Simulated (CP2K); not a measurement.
A run of CP2K 2026.2 is set up as follows.

File teas_bands.inp:

```
&GLOBAL
  PROJECT teas_bands
  RUN_TYPE ENERGY_FORCE
  PRINT_LEVEL LOW
&END GLOBAL
&FORCE_EVAL
  METHOD QS
  STRESS_TENSOR ANALYTICAL
  &DFT
    BASIS_SET_FILE_NAME BASIS_MOLOPT_UZH
    POTENTIAL_FILE_NAME POTENTIAL_UZH
    &MGRID
      CUTOFF 450
      REL_CUTOFF 60
      NGRIDS 5
    &END MGRID
    &QS
      METHOD GPW
      EPS_DEFAULT 1.0E-10
    &END QS
    &KPOINTS
      SCHEME MONKHORST-PACK 8 8 8
      GAMMA_CENTERED T
      SYMMETRY T
      SYMMETRY_BACKEND SPGLIB
    &END KPOINTS
    &SCF
      SCF_GUESS ATOMIC
      EPS_SCF 1.0E-6
      MAX_SCF 100
      ADDED_MOS 10
      CHOLESKY OFF
      EPS_EIGVAL 1.0E-7
      &DIAGONALIZATION ON
        ALGORITHM STANDARD
      &END DIAGONALIZATION
      &MIXING ON
        METHOD BROYDEN_MIXING
        ALPHA 0.4
        BETA 1.5
        NBUFFER 8
      &END MIXING
      &SMEAR ON
        METHOD FERMI_DIRAC
        ELECTRONIC_TEMPERATURE 116.05
      &END SMEAR
    &END SCF
    &XC
      &XC_FUNCTIONAL
        &GGA_X_PBE_SOL
        &END GGA_X_PBE_SOL
        &GGA_C_PBE_SOL
        &END GGA_C_PBE_SOL
      &END XC_FUNCTIONAL
    &END XC
    &PRINT
      &KPOINTS ON
      &END KPOINTS
      &MULLIKEN ON
      &END MULLIKEN
      &MO ON
        ENERGIES T
        OCCUPATION_NUMBERS T
        &EACH
          QS_SCF 0
        &END EACH
        ADD_LAST NUMERIC
      &END MO
      &LOWDIN ON
      &END LOWDIN
      &HIRSHFELD ON
        SHAPE_FUNCTION DENSITY
      &END HIRSHFELD
      &BAND_STRUCTURE
        FILE_NAME bands.bs
        ADDED_MOS 6
        &KPOINT_SET
          UNITS B_VECTOR
          NPOINTS 6
          SPECIAL_POINT GAMMA 0.00000000 0.00000000 0.00000000
          SPECIAL_POINT X 0.50000000 0.00000000 0.50000000
          SPECIAL_POINT W 0.50000000 0.25000000 0.75000000
          SPECIAL_POINT K 0.37500000 0.37500000 0.75000000
          SPECIAL_POINT GAMMA 0.00000000 0.00000000 0.00000000
          SPECIAL_POINT L 0.50000000 0.50000000 0.50000000
          SPECIAL_POINT U 0.62500000 0.25000000 0.62500000
          SPECIAL_POINT W 0.50000000 0.25000000 0.75000000
          SPECIAL_POINT L 0.50000000 0.50000000 0.50000000
          SPECIAL_POINT K 0.37500000 0.37500000 0.75000000
        &END KPOINT_SET
        &KPOINT_SET
          UNITS B_VECTOR
          NPOINTS 6
          SPECIAL_POINT U 0.62500000 0.25000000 0.62500000
          SPECIAL_POINT X 0.50000000 0.00000000 0.50000000
        &END KPOINT_SET
      &END BAND_STRUCTURE
    &END PRINT
  &END DFT
  &SUBSYS
    &CELL
      ABC 4.1969149200 4.1969149200 4.1969149200
      ALPHA_BETA_GAMMA 59.9999999999 59.9999999998 59.9999999997
      PERIODIC XYZ
    &END CELL
    &COORD
      SCALED
      Te  0.5000000000 0.5000000000 0.5000000000
      As  0.0000000000 0.0000000000 0.0000000000
    &END COORD
    &KIND Te
      BASIS_SET TZVP-MOLOPT-PBE-GTH-q6
      POTENTIAL GTH-PBE-q6
    &END KIND
    &KIND As
      BASIS_SET TZVP-MOLOPT-PBE-GTH-q5
      POTENTIAL GTH-PBE-q5
    &END KIND
    &PRINT
      &ATOMIC_COORDINATES ON
      &END ATOMIC_COORDINATES
      &CELL ON
      &END CELL
    &END PRINT
  &END SUBSYS
  &PRINT
    &FORCES ON
    &END FORCES
    &STRESS_TENSOR ON
    &END STRESS_TENSOR
  &END PRINT
&END FORCE_EVAL
```

Potentials or basis: POTENTIAL_UZH Te GTH-PBE-q6, As GTH-PBE-q5; TZVP-MOLOPT-PBE-GTH basis.

The run is started by

```bash
$ OMP_NUM_THREADS=1 cp2k.psmp -i teas_bands.inp -o teas_bands.out
```

Task: Estimate the band gap on the k mesh.

Result: None (metal or under the smearing width).

Task: What does it give for the Mulliken charges?

Result: Te +0.10; As -0.10 e.

Levels at the corners of the path, in eV from the Fermi level:
```tsv
point	band 2	band 3	band 4	band 5	band 6	band 7	band 8	band 9
Γ	-6.88	-2.42	-2.42	-2.42	2.53	2.53	2.53	6.01
X	-9.37	-6.41	-4.32	-4.32	3.34	4.27	4.27	5.84
W	-10.59	-5.58	-5.58	-1.02	-0.49	4.95	4.95	7.15
K	-10.42	-5.97	-3.77	-3.61	2.26	2.70	5.25	5.47
Γ	-6.88	-2.42	-2.42	-2.42	2.53	2.53	2.53	6.01
L	-11.17	-1.60	-1.60	-1.18	-1.13	-1.13	-0.48	9.47
U	-10.42	-5.97	-3.77	-3.61	2.26	2.70	5.25	5.47
W	-10.59	-5.58	-5.58	-1.02	-0.49	4.95	4.95	7.15
L	-11.17	-1.60	-1.60	-1.18	-1.13	-1.13	-0.48	9.47
K	-10.42	-5.97	-3.77	-3.61	2.26	2.70	5.25	5.47
U	-10.42	-5.97	-3.77	-3.61	2.26	2.70	5.25	5.47
X	-9.37	-6.41	-4.32	-4.32	3.34	4.27	4.27	5.84
```

Caveat: spin-orbit coupling is left out, which moves the levels of the heavy elements; the basis of atomic orbitals isn't converged, which shifts pressures, moduli and gaps.

The PBEsol band structure behind this (2 atoms in its input) took 18 s (wall time) on one thread of Arm Neoverse N1. The host was shared, so the time is rough.
